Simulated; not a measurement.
# Ti2O (011): surface energy and levels, part 3 of 3

This session takes Ti2O and sets out to cut the (011) surface, relax it and get its surface energy and levels.

DFT PBE, scalar-relativistic, plane waves, PAW. The steps go on from the part before.

**5. Relaxing the (011) slab**

input.yaml

```yaml
crystal:
  lattice:
    - [2.978970528, 0.0, 0.0]
    - [-1.489485264, 5.4540474711, 0.0]
    - [0.0, 0.0, 24.5443263882]
  atoms:
    - { symbol: Ti, position: [0.8221101091, 0.6442202181, 0.3055696001] }
    - { symbol: Ti, position: [0.5660167443, 0.1320334886, 0.3239992023] }
    - { symbol: O, position: [0.3881268533, 0.7762537067, 0.3610883009] }
    - { symbol: Ti, position: [0.2102369624, 0.4204739248, 0.3981773995] }
    - { symbol: Ti, position: [0.9541435976, 0.9082871952, 0.4166070017] }
    - { symbol: O, position: [0.7762537067, 0.5525074134, 0.4536961003] }
    - { symbol: Ti, position: [0.5983638158, 0.1967276315, 0.4907851989] }
    - { symbol: Ti, position: [0.342270451, 0.6845409019, 0.5092148011] }
    - { symbol: O, position: [0.16438056, 0.3287611201, 0.5463038997] }
    - { symbol: Ti, position: [0.9864906691, 0.9729813382, 0.5833929983] }
    - { symbol: Ti, position: [0.7303973043, 0.4607946086, 0.6018226005] }
    - { symbol: O, position: [0.5525074134, 0.1050148267, 0.6389116991] }
    - { symbol: Ti, position: [0.3746175224, 0.7492350449, 0.6760007977] }
    - { symbol: Ti, position: [0.1185241576, 0.2370483153, 0.6944303999] }
basis:
  ecutwfc: 420
kpoints:
  mp_grid: { grid: [12, 7, 1] }
hamiltonian:
  xc: pbe
scf:
  occupations: { method: gaussian, width: 0.1 }
output:
  forces: true
  eigenvalues: true
  write_density: true
  write_potential: true
  elf: true
  volumetric_format: npy
relax:
  adjacent_minimum: "off"
  f_tol: 0.02
  max_steps: 60
efield:
  axis: 3
  dipole_correction: true
  ramp_width: 0.04
```

Started as:

```sh
> dft run input.yaml --threads 2 --pin off --max-ram 5120MiB --backend cpu --events-out ev --progress --plain --runs-dir out
```

Standard output:

```text
Warning: crystal.symmetry: narrowed to the stabiliser of the k-point mesh — unitary ops 2 → 1; excluded 1 operation that carries a point of the 12×7×1 mesh (shift [0, 0, 0]) off the mesh (the run samples exactly the mesh kpoints.mp_grid names, as under crystal.symmetry.detect: false, and its converged state has the mesh's symmetry, not the crystal's; ε∞, the Born charges and the force constants of a linear response (`dielectric:` by the response, `phonons.method: dfpt`) are averaged over those of the crystal's operations that the state keeps within a tolerance, where `mesh_tensors`, `unaveraged_element` or `gamma_mean_max_change_ev_ang2` stands beside them; a row that `dielectric.field_direction` solves alone is averaged likewise, with nothing beside; a Γ-centred mesh of equal divisions is mapped onto itself by every operation and keeps the whole group, as does a half-shifted one under kpoints.further_shifts: images)
Warning: RAYON_NUM_THREADS=2 ignored (pool sized by the plan → 2); use --threads N
Engine: dft, x86_64-unknown-linux-gnu
Pseudopotentials: kind: paw
Pseudopotential: Ti, paw, valence charge 12, recommended cutoff 420 eV (normal), Ti.paw
Pseudopotential: O, paw, valence charge 6, recommended cutoff 420 eV (normal), O.paw
Functional definition: PBE
  parameter kappa = 0.804
  parameter beta = 0.06672455060314922
  exchange = pbe_x(kappa = kappa, mu = beta*pi^2/3)
  correlation = pbe_c(beta = beta)
Crystal: 14 atoms, lattice volume = 398.783 Å³
Basis set: ecut = 420 eV, 7749 PW (Γ), exchange–correlation on 40×80×360 points (8 copies of the dense FFT grid, shifted against one another)
Bands: 87, of which v1, the nominal top of the filled ones, is band 72 counted from 1 (71 counted from 0)
Symmetry: 1 space group operations
k-points: 43 of 84 (time reversal used)
Non-local potential: Ti, projectors of the file, l = 0: 3, l = 1: 2, l = 2: 3, l = 3: 1
Non-local potential: O, projectors of the file, l = 0: 2, l = 1: 2, l = 2: 1
PAW form: soft (Blöchl's): semilocal exchange-correlation on the pseudo side does not see the compensation charge
PAW one-centre angular grid: Ti, 590 points (default); XC on 64 Gauss nodes
PAW one-centre angular grid: O, 110 points (default); XC on 64 Gauss nodes
Initial density: superposition of atomic densities (neutral atoms: chi_scale 0, normalization atom), corrected by the library's trained network
Initial wavefunctions: pseudopotential atomic-orbital guess
Functional: x = pbe(κ = 0.804, μ = 0.2195149727645171), c = pbe(β = 0.06672455060314922)
SCF iter   1: F=—  HF=-27273.667514 eV  |F-HF|=—  |Δ(HF+E_count)|=         —  Δρ=6.85e-3  dr2=2.00e-1  ethr=1.77e-3  p=-0.000 e·Å  D=-2.26e-11 V/Å  ΔV_dip=0.00 eV  dr2_dipole=1.63e-7  V_vac-E_F(+/−)=4.34/4.34 eV  ⟨swp⟩=8.2  Hψ=16618  notcnv=0
efield: sawtooth ramp at fractional position 0.9800 (placed from the atoms, in the widest stretch of the axis that holds none; the zero of the levels goes with the place), width 0.0400; the density the first Hamiltonian is built on has a dipole p = -0.000 e·Å; the dipole correction subtracts the counter field D = -2.26e-11 V/Å, which shifts the + side's vacuum level by +0.00 eV against the − side's; the planar-averaged density in the ramp window peaks in size at 7.8e-5 e/Å³
preconditioner: auto → LDOS  [metal: Δε(μ)=0.009 eV  Ē_g=4.696 eV  σ=0.100 eV  W_gap=0.05  n_scr=66 (ndim 8)  ℏωp=13.9 eV  f_vac=0.473  D(μ)=16.50/eV (n_scr^D=136)  β→1.0]
SCF iter   2: F=—  HF=-27273.678583 eV  |F-HF|=—  |Δ(HF+E_count)|=   1.11e-2  Δρ=5.68e-3  dr2=1.22e-1  ethr=1.39e-4  p=-0.000 e·Å  D=-1.08e-5 V/Å  ΔV_dip=0.00 eV  dr2_dipole=2.63e-7  V_vac-E_F(+/−)=4.32/4.32 eV  ⟨swp⟩=3.5  Hψ=8314  notcnv=0  defer=228
SCF iter   3: F=—  HF=-27273.658864 eV  |F-HF|=—  |Δ(HF+E_count)|=   1.97e-2  Δρ=1.32e-3  dr2=8.61e-3  ethr=8.45e-5  p=0.000 e·Å  D=2.38e-5 V/Å  ΔV_dip=-0.00 eV  dr2_dipole=3.10e-7  V_vac-E_F(+/−)=4.29/4.29 eV  ⟨swp⟩=2.0  Hψ=5372  notcnv=0  defer=228
SCF iter   4: F=—  HF=-27273.658191 eV  |F-HF|=—  |Δ(HF+E_count)|=   6.73e-4  Δρ=3.59e-4  dr2=1.07e-3  ethr=5.98e-6  p=0.000 e·Å  D=1.00e-5 V/Å  ΔV_dip=-0.00 eV  dr2_dipole=2.63e-7  V_vac-E_F(+/−)=4.27/4.27 eV  ⟨swp⟩=2.1  Hψ=5064  notcnv=0  defer=112
SCF iter   5: F=—  HF=-27273.658416 eV  |F-HF|=—  |Δ(HF+E_count)|=   2.25e-4  Δρ=2.05e-4  dr2=2.94e-4  ethr=7.41e-7  p=0.000 e·Å  D=7.98e-6 V/Å  ΔV_dip=-0.00 eV  dr2_dipole=1.47e-8  V_vac-E_F(+/−)=4.26/4.26 eV  ⟨swp⟩=2.8  Hψ=5750  notcnv=0  defer=112
SCF iter   6: F=—  HF=-27273.658484 eV  |F-HF|=—  |Δ(HF+E_count)|=   6.88e-5  Δρ=8.47e-5  dr2=4.83e-5  ethr=2.04e-7  p=0.000 e·Å  D=4.24e-6 V/Å  ΔV_dip=-0.00 eV  dr2_dipole=5.15e-9  V_vac-E_F(+/−)=4.25/4.25 eV  ⟨swp⟩=2.0  Hψ=4310  notcnv=0  defer=112
SCF iter   7: F=—  HF=-27273.658513 eV  |F-HF|=—  |Δ(HF+E_count)|=   2.84e-5  Δρ=4.23e-5  dr2=1.25e-5  ethr=6.94e-9  p=0.000 e·Å  D=1.26e-6 V/Å  ΔV_dip=-0.00 eV  dr2_dipole=8.61e-9  V_vac-E_F(+/−)=4.25/4.25 eV  ⟨swp⟩=26.3  Hψ=41881  notcnv=0
SCF iter   8: F=-27273.658522 eV  HF=-27273.658521 eV  |F-HF|=7.77e-7  |Δ(HF+E_count)|=   8.18e-6  Δρ=1.35e-5  dr2=8.64e-7  ethr=6.94e-9  p=0.000 e·Å  D=7.64e-7 V/Å  ΔV_dip=-0.00 eV  dr2_dipole=1.93e-9  V_vac-E_F(+/−)=4.24/4.24 eV  ⟨swp⟩=15.7  Hψ=35543  notcnv=0
SCF 1 converged in 8 iterations: F = -27273.658522 eV  dr2 = 8.64e-7
relax step   1: F+E_penalty+E_count = -27273.65852185 eV  Δ(F+E_penalty+E_count) = +0.000e0 eV  max|allowed force component| = 7.952e-1 eV/Å  Δτ_max = 0.0000 Å  (8 SCF iters, dr2 threshold 1.00e-5 eV, accepted)
[... 12 lines left out ...]
relax step   2: F+E_penalty+E_count = -27273.79729620 eV  Δ(F+E_penalty+E_count) = -1.388e-1 eV  max|allowed force component| = 3.030e-1 eV/Å  Δτ_max = 0.0932 Å  (6 SCF iters, dr2 threshold 3.95e-5 eV, accepted)
[... 9 lines left out ...]
relax step   3: F+E_penalty+E_count = -27273.82973447 eV  Δ(F+E_penalty+E_count) = -3.244e-2 eV  max|allowed force component| = 1.542e-1 eV/Å  Δτ_max = 0.0654 Å  (6 SCF iters, dr2 threshold 5.74e-6 eV, accepted)
[... 10 lines left out ...]
relax step   4: F+E_penalty+E_count = -27273.83424337 eV  Δ(F+E_penalty+E_count) = -4.509e-3 eV  max|allowed force component| = 4.912e-2 eV/Å  Δτ_max = 0.0172 Å  (6 SCF iters, dr2 threshold 3.45e-6 eV, accepted)
[... 10 lines left out ...]
relax step   5: F+E_penalty+E_count = -27273.83473446 eV  Δ(F+E_penalty+E_count) = -4.911e-4 eV  max|allowed force component| = 6.061e-3 eV/Å  Δτ_max = 0.0061 Å  (7 SCF iters, accepted)
WARN: The output density's exchange-correlation potential varies sharply where the density is thin. Do not read a vacuum level from v_tot or v_xc, or from such a field of the output density. On a cell that repeats whose density bears no net charge and no dipole along the vacuum's axis use v_es (v_loc + v_h of the components); under efield.dipole_correction with no amplitude use v_es + v_field, which holds any external_charges[].barrier, or the levels of the report's work_function block, which leave it out; under a non-zero efield.amplitude the vacuum is tilted and has no level; on a cell that repeats and bears such a dipole with no correction it is tilted too, and efield.dipole_correction with no amplitude gives each side of its ramp a level where efield: is served; in a cell that repeats whose density bears a net charge (total_charge, or a fill off its count) it is curved and has none; of a slab under crystal.periodic whose density bears no net charge use v_es, which has a level on each side, short of where the two are joined; of another it falls or rises all the way out and has none; of a slab beside external_charges read slab_vacuum_level instead, which it has where they leave it neutral. The grid or the basis barely resolves most such structure, and the values can differ between equally converged runs; as a rule a tighter scf.convergence.dr2_threshold does not remove it. Where the density itself ripples (under the LDA too) a higher basis.ecutwfc lessens it. The files hold the spikes' plane waves up to the density's cutoff. Files: v_tot_of_output_density and the like, and their columns of v_z.tsv (output.write_potential); v_xc_of_output_density and the like, and their columns of v_comp_z.tsv (output.write_potential_components). Measured: with its Gaussian average of σ = 0.25 Å subtracted twice, the exchange-correlation potential is over 0.1 eV at 1340 of the grid points where the equally averaged density (valence and model cores) is under 1e-3 e/Å³, and 0.518 eV at the most among them, at an averaged density of 1.3e-7 e/Å³. The input density's (outcome.potential() and, of a run that writes arrays, v_tot and v_xc) is over 0.1 eV, so measured, at 26 points of its own thin density, 0.164 eV at the most. See output.write_potential in the manual, Limitations
SCF converged after 7 iterations
Free energy (F): -27273.834734 eV
Harris-Foulkes:  -27273.834734 eV  (|F-HF|=1.40e-8)
Internal energy: -27273.758568 eV  (E = F + TS)
E sigma→0 (E₀):  -27273.796651 eV
Entropy (-TS):   -0.076166 eV (-5.440 meV/atom)
Fermi energy:    4.553120 eV
Dipole field:    D = 0.000030 V/Å  (p = 0.000067 e·Å, saw-weighted, corrected)
Work function:   Φ+ = 4.2707 eV   Φ− = 4.2714 eV
Levels:          The Fermi level and band energies are counted from a zero that moves with the ramp; work functions are not
--- Per-component energies (eV) ---
  E_band       = -2865.736790
  E_kinetic    = 3429.644153
  E_local      = -158086.727869  (includes V_loc(G=0)·N_el)
  E_nonlocal   = 272.587721
  E_hartree    = 77483.705781
  E_xc         = -1270.886232
  E_vxc        = -1598.015740  (∫ρ·V_xc dr)
  E_paw        = -11108.286736  (= ΣΔE_a)
  E_vpaw       = -1850.639946  (= ΣTr[D̂ρ^β])
  E_aug_tail   = 0.010839  (compensation charges beyond the density's cutoff)
  E_efield     = 0.000000  (sawtooth field / dipole correction)
  E_vefield    = 0.000000  (∫n·V_field dr)
  E_ewald      = 62006.193774
  E_smearing   = -0.076166  (= −TS)
  E_closure    = -0.000000  (closes the sum)
  Σ components = -27273.834734   (vs F -27273.834734, Δ=0.00e0)
--- Forces (eV/Å), atoms counted from 1 ---
  atom   1  Ti     0.00000546    -0.00045745    -0.00044175
  atom   2  Ti    -0.00000803    -0.00201433     0.00147976
  atom   3  O     -0.00000252     0.00539680    -0.00432007
  atom   4  Ti     0.00001139    -0.00108154     0.00145821
  atom   5  Ti    -0.00000672    -0.00606113     0.00454204
  atom   6  O      0.00001465    -0.00087026    -0.00085059
  atom   7  Ti     0.00005007     0.00247342     0.00104478
  atom   8  Ti    -0.00005007    -0.00249433    -0.00110331
  atom   9  O     -0.00001522     0.00085724     0.00083106
  atom  10  Ti     0.00000707     0.00604706    -0.00452888
  atom  11  Ti    -0.00001146     0.00112056    -0.00142945
  atom  12  O      0.00000268    -0.00540577     0.00432493
  atom  13  Ti     0.00000811     0.00202674    -0.00145695
  atom  14  Ti    -0.00000566     0.00045961     0.00042835
  max |Σ_I F_I| component: 2.19e-5 eV/Å
--- Band table (eV; the first three rows and the last of 43) ---
  k-point 0: bands = ["-52.6847", "-52.6825", "-52.6569", "-52.5918", "-52.5486", "-52.5347", "-52.4974", "-52.4969", "-52.3768", "-52.3766", "-29.3387", "-29.3332", "-29.2044", "-29.1475", "-29.1415", "-29.0577", "-28.9812", "-28.9759", "-28.8963", "-28.8107", "-28.8104", "-28.8033", "-28.7784", "-28.7685", "-28.7548", "-28.7480", "-28.7123", "-28.6773", "-28.6664", "-28.6588", "-28.6574", "-28.6456", "-28.6320", "-28.6267", "-28.6203", "-28.5958", "-28.4598", "-28.4580", "-28.4159", "-28.4158", "-16.5745", "-16.5440", "-16.2861", "-16.0845", "-3.5285", "-3.2315", "-3.0698", "-3.0306", "-2.6726", "-2.5820", "-2.3967", "-2.1734", "-2.1707", "-1.7761", "-1.6537", "-1.4359", "0.7562", "1.1606", "2.0670", "2.7635", "2.8968", "2.9056", "3.1562", "3.2300", "3.2878", "3.7901", "4.1072", "4.2061", "4.3745", "4.3833", "4.7120", "4.7130", "4.8465", "5.0033", "5.1719", "5.2249", "5.2620", "5.3563", "5.4211", "5.5091", "5.6360", "5.6394", "5.7295", "5.7514", "5.7588", "5.8217", "5.8246"]
[... 3 lines left out ...]
--- Relaxed structure (5 steps of the walk, 5 accepted, 0 SCFs on fresh bases) ---
  F+E_penalty+E_count = -27273.83473446 eV   max|allowed force component| = 6.061e-3 eV/Å
  atoms:
    - { symbol: Ti, position: [0.8307796282350741, 0.6615282644130359, 0.3100114821844317] }
    - { symbol: Ti, position: [0.5644259783178718, 0.12895859986613745, 0.3260300063508204] }
    - { symbol: O, position: [0.38790171585368627, 0.7758216193000936, 0.3619346479495026] }
    - { symbol: Ti, position: [0.20928327233303085, 0.41858235661878734, 0.39797342205343056] }
    - { symbol: Ti, position: [0.9520710532731327, 0.9041735053548402, 0.4156674920749722] }
    - { symbol: O, position: [0.7754248072516854, 0.550852958985477, 0.45455954542327487] }
    - { symbol: Ti, position: [0.5969841022733746, 0.1939273657950128, 0.49063520249293774] }
    - { symbol: Ti, position: [0.3436507098177019, 0.6873422593211844, 0.5093650498081786] }
    - { symbol: O, position: [0.1652098818110119, 0.3304164030698895, 0.5454405528475711] }
    - { symbol: Ti, position: [0.9885634304984364, 0.9770955058334805, 0.5843325039880478] }
    - { symbol: Ti, position: [0.7313506758766899, 0.46268550172248035, 0.6020264555671888] }
    - { symbol: O, position: [0.5527324449293387, 0.10544671455071263, 0.6380653871269469] }
    - { symbol: Ti, position: [0.3762078126630944, 0.7523090082978082, 0.6739696761950327] }
    - { symbol: Ti, position: [0.10985435386587133, 0.21973967087106025, 0.6899885759376643] }
```

Run time: 4.2 min. Hardware: 2 threads of Intel Xeon 6975P-C (Granite Rapids), shared host; peak memory 1.4 GiB.

The steps of the relaxation:

| step | E - E(step 1) (eV/cell) | largest force component (eV/Å) |
| --- | --- | --- |
| 1 | 0.0000 | 0.7952 |
| 2 | -0.1388 | 0.3030 |
| 3 | -0.1712 | 0.1542 |
| 4 | -0.1757 | 0.0491 |
| 5 | -0.1762 | 0.0061 |

Step 1 is the start.

This gives work function 4.27 eV.

Plane-averaged electrostatic potential energy of an electron across the slab, counted from the Fermi level:

(z (Å), V (eV)): (1.64, 4.27), (2.18, 4.27), (2.45, 4.27), (3.00, 4.27), (3.27, 4.27), (3.82, 4.26), (4.36, 4.24), (4.64, 4.22), (5.18, 4.09), (5.45, 3.95), (6.00, 3.26), (6.55, 1.25), (6.82, -1.10), (7.36, -8.24), (7.64, -10.66), (8.18, -9.40), (8.45, -7.86), (9.00, -6.67), (9.55, -9.07), (9.82, -10.97), (10.36, -9.34), (10.64, -7.24), (11.18, -5.91), (11.73, -8.20), (12.00, -10.24), (12.54, -10.24), (12.82, -8.20), (13.36, -5.91), (13.91, -7.24), (14.18, -9.34), (14.73, -10.97), (15.00, -9.07), (15.54, -6.67), (16.09, -7.87), (16.36, -9.40), (16.91, -10.66), (17.18, -8.24), (17.73, -1.10), (18.00, 1.25), (18.54, 3.26), (19.09, 3.95), (19.36, 4.09), (19.91, 4.22), (20.18, 4.24), (20.73, 4.26), (21.27, 4.27), (21.54, 4.27), (22.09, 4.27), (22.36, 4.27), (22.91, 4.27)

The maps below are laid out on this run's own conventional cell (a, b, c = 10.908, 2.979, 24.544 Å).

Density in a lattice plane of the grid's cell (edges 10.91 and 24.54 Å, at 0.000 of the third edge), which holds Ti and O.

Ten even steps from ' ' (0.00 e/Å³) to '@' (9.89 e/Å³):
```
                    
                    
                    
                    
                    
  %%    ::          
        ::..::      
##            ##..  
  ..==              
      ++::  @@      
                ++  
::  @@            ::
        ++  ::      
            ..  **..
                    
                    
                    
                    
                    
                    
```
Columns run along the first of these edges and rows up along the second, over one cell in 10 and 20 even steps from the bottom left corner. Atoms in the plane (fractional): Ti at (0.83, 0.31), Ti at (0.56, 0.33), O at (0.39, 0.36), Ti at (0.21, 0.40), Ti at (0.95, 0.42), O at (0.78, 0.45), Ti at (0.60, 0.49), Ti at (0.34, 0.51), O at (0.17, 0.55), Ti at (0.99, 0.58), Ti at (0.73, 0.60), O at (0.55, 0.64), Ti at (0.38, 0.67), Ti at (0.11, 0.69).

ELF in the same plane.

Ten even steps from ' ' (0.00) to '@' (0.84):
```
                    
                    
                    
          ::::::    
--  ....  %%%%%%**==
----::..**==--%%**++
::..##::**@@@@..==##
++..::++**--==++++::
--%%%%  ::@@..  ##==
**..::##**..::  ::--
::@@....####..####..
**::  ..**::##::::##
**##::==##::++%%....
%%--@@--==::**::**++
++--%%##@@--  --    
    ..::::          
                    
                    
                    
                    
```
Columns run along the first of these edges and rows up along the second, over one cell in 10 and 20 even steps from the bottom left corner. Atoms in the plane (fractional): Ti at (0.83, 0.31), Ti at (0.56, 0.33), O at (0.39, 0.36), Ti at (0.21, 0.40), Ti at (0.95, 0.42), O at (0.78, 0.45), Ti at (0.60, 0.49), Ti at (0.34, 0.51), O at (0.17, 0.55), Ti at (0.99, 0.58), Ti at (0.73, 0.60), O at (0.55, 0.64), Ti at (0.38, 0.67), Ti at (0.11, 0.69).

Both are smooth fields of the valence electrons: close to the nuclei they are not physical.

Maxima of ELF outside the ion cores: 0.85 between the atoms, 1.8 Å from Ti; 0.83 in the shell around O, 0.6 Å from O; 0.82 outside the outer layer, 2.0 Å from Ti.

**6. What the (011) slab gives**

|  | as cut | relaxed |
| --- | --- | --- |
| work function | 4.24 eV | 4.27 eV |
| dipole along +c (e·Å/cell) | 0.000 | 0.000 |

Spacings of the planes, from the bottom up:

| plane | atoms | spacing to the next, as cut (Å) | relaxed (Å) | change (%) | rumpling (Å) |
| --- | --- | --- | --- | --- | --- |
| 1 | Ti | 0.452 | 0.393 | -13.1 | 0.000 |
| 2 | Ti | 0.910 | 0.881 | -3.2 | 0.000 |
| 3 | O | 0.910 | 0.885 | -2.8 | 0.000 |
| 4 | Ti | 0.452 | 0.434 | -4.0 | 0.000 |
| 5 | Ti | 0.910 | 0.955 | +4.9 | 0.000 |
| 6 | O | 0.910 | 0.885 | -2.7 | 0.000 |
| 7 | Ti | 0.452 | 0.460 | +1.6 | 0.000 |
| 8 | Ti | 0.910 | 0.885 | -2.7 | 0.000 |
| 9 | O | 0.910 | 0.955 | +4.9 | 0.000 |
| 10 | Ti | 0.452 | 0.434 | -4.0 | 0.000 |
| 11 | Ti | 0.910 | 0.885 | -2.8 | 0.000 |
| 12 | O | 0.910 | 0.881 | -3.2 | 0.000 |
| 13 | Ti | 0.452 | 0.393 | -13.1 | 0.000 |
| 14 | Ti |  |  |  | 0.000 |

**7. Outcome**

This closing draws on all 3 parts.

| quantity | value |
| --- | --- |
| slab (011), cut with Ti on top | not stoichiometric |
| work function, (011), cut with Ti on top | 4.27 eV |

In words: On (011) the top spacing contracts by 13.1 %, and relaxation gains 0.089 J/m² a face. The slab's composition (Ti5O2) differs from the bulk's, so its surface energy depends on the chemical potentials and is not given. Spin polarisation is off in the runs that give these values; a magnetic solution could lie lower.
